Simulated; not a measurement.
# Ba2Bi3 (110): surface energy and levels, part 3 of 4

This session takes Ba2Bi3 and sets out to find the bulk's equilibrium cell, then cut the (110) surface, relax it and get its surface energy and levels.

DFT PBE, scalar-relativistic, plane waves, PAW.

## 7. Changed: dr2_threshold 1.0e-05

Contents of input.yaml:

```yaml
crystal:
  lattice:
    - [6.9401474743, 0.0, 0.0]
    - [0.6573472441, 6.9089464874, 0.0]
    - [0.0, 0.0, 26.212540034]
  atoms:
    - { symbol: Ba, position: [0.4119029896, 0.1421249623, 0.2861225959] }
    - { symbol: Ba, position: [0.8578750377, 0.5880970104, 0.2861225959] }
    - { symbol: Bi, position: [0.919610112, 0.080389888, 0.3327395801] }
    - { symbol: Bi, position: [0.2697780273, 0.7302219727, 0.3651845613] }
    - { symbol: Bi, position: [0.6199459425, 0.3800540575, 0.3976295425] }
    - { symbol: Ba, position: [0.6816810168, 0.872346935, 0.4442465267] }
    - { symbol: Ba, position: [0.127653065, 0.3183189832, 0.4442465267] }
    - { symbol: Bi, position: [0.1893881393, 0.8106118607, 0.4908635109] }
    - { symbol: Bi, position: [0.5395560545, 0.4604439455, 0.5233084921] }
    - { symbol: Bi, position: [0.8897239698, 0.1102760302, 0.5557534733] }
    - { symbol: Ba, position: [0.9514590441, 0.6025689077, 0.6023704575] }
    - { symbol: Ba, position: [0.3974310923, 0.0485409559, 0.6023704575] }
    - { symbol: Bi, position: [0.4591661666, 0.5408338334, 0.6489874416] }
    - { symbol: Bi, position: [0.8093340818, 0.1906659182, 0.6814324229] }
    - { symbol: Bi, position: [0.1595019971, 0.8404980029, 0.7138774041] }
basis:
  ecutwfc: 420
kpoints:
  mp_grid: { grid: [5, 5, 1] }
hamiltonian:
  xc: pbe
scf:
  occupations: { method: gaussian, width: 0.1 }
  convergence: { dr2_threshold: 1.0e-05 }
output:
  forces: true
  eigenvalues: true
efield:
  axis: 3
  dipole_correction: true
  ramp_width: 0.04
```

On the command line:

```bash
$ dft run input.yaml --threads 4 --pin off --max-ram 10240MiB --backend cpu --events-out ev --progress --plain --runs-dir out
```

What it wrote (excerpt; [...] marks lines left out):

```text
Warning: scf.convergence.dr2_threshold = 1e-5 eV is looser than this run's default, which is 1e-7 eV or tighter. The error in the forces grows as the threshold's square root, so leave the key out unless less accurate forces are enough
Warning: RAYON_NUM_THREADS=4 ignored (pool sized by the plan → 4); use --threads N
[...]
Pseudopotentials: kind: paw
Pseudopotential: Ba, paw, valence charge 10, recommended cutoff 420 eV (normal), Ba.paw
Pseudopotential: Bi, paw, valence charge 15, recommended cutoff 420 eV (normal), Bi.paw
Functional definition: PBE
[...]
Crystal: 15 atoms, lattice volume = 1256.868 Å³
[...]
WARN: efield: at this solve's end the planar-averaged density reaches 2.15e-5 e/Å³ inside the ramp window [0.9419, 0.0581] (bound 1e-5 e/Å³); the window's nearer edge stands 5.98 Å from this solve's nearest atom along the axis. Its work functions, free energy, forces, stress, dipole, [...]
Levels:          The Fermi level and band energies are counted from a zero that moves with the ramp; work functions are not
Vacuum region:   at the solve's end the planar-averaged density reaches 2.15e-5 e/Å³ inside the ramp window [0.9419, 0.0581] (bound 1e-5 e/Å³)
[...]
--- Forces (eV/Å), atoms counted from 1 ---
  atom   1  Ba    -0.07805563    -0.05099679     0.56173992
  atom   2  Ba     0.05816069     0.07287447     0.56173992
  atom   3  Bi    -0.02210147     0.02430411    -0.49514348
  atom   4  Bi     0.15189507    -0.16703299    -0.26772210
  atom   5  Bi    -0.07897350     0.08684403    -0.43638190
  atom   6  Ba    -0.02377628    -0.02353164    -0.05001992
  atom   7  Ba     0.02567786     0.02144055    -0.05001992
  atom   8  Bi     0.05873938    -0.06459337    -0.20713569
[...]
--- Band table (eV; the first three rows and the last of 9) ---
[...]
```

Wall time 53 s (4 threads of Arm Neoverse V1, shared host); peak memory 3.2 GiB.

```
    run     ending  energy change  gap (eV)  force (eV/Å)  cycles  time
 step 6  converged              0      0.00          1.07      10  78 s
variant  converged   0.0 meV/atom      0.00          1.07       8  53 s
```

The changed convergence setting doesn't alter the result here (within 0.5 meV/atom).

(Part 3 of 4 ends here.)
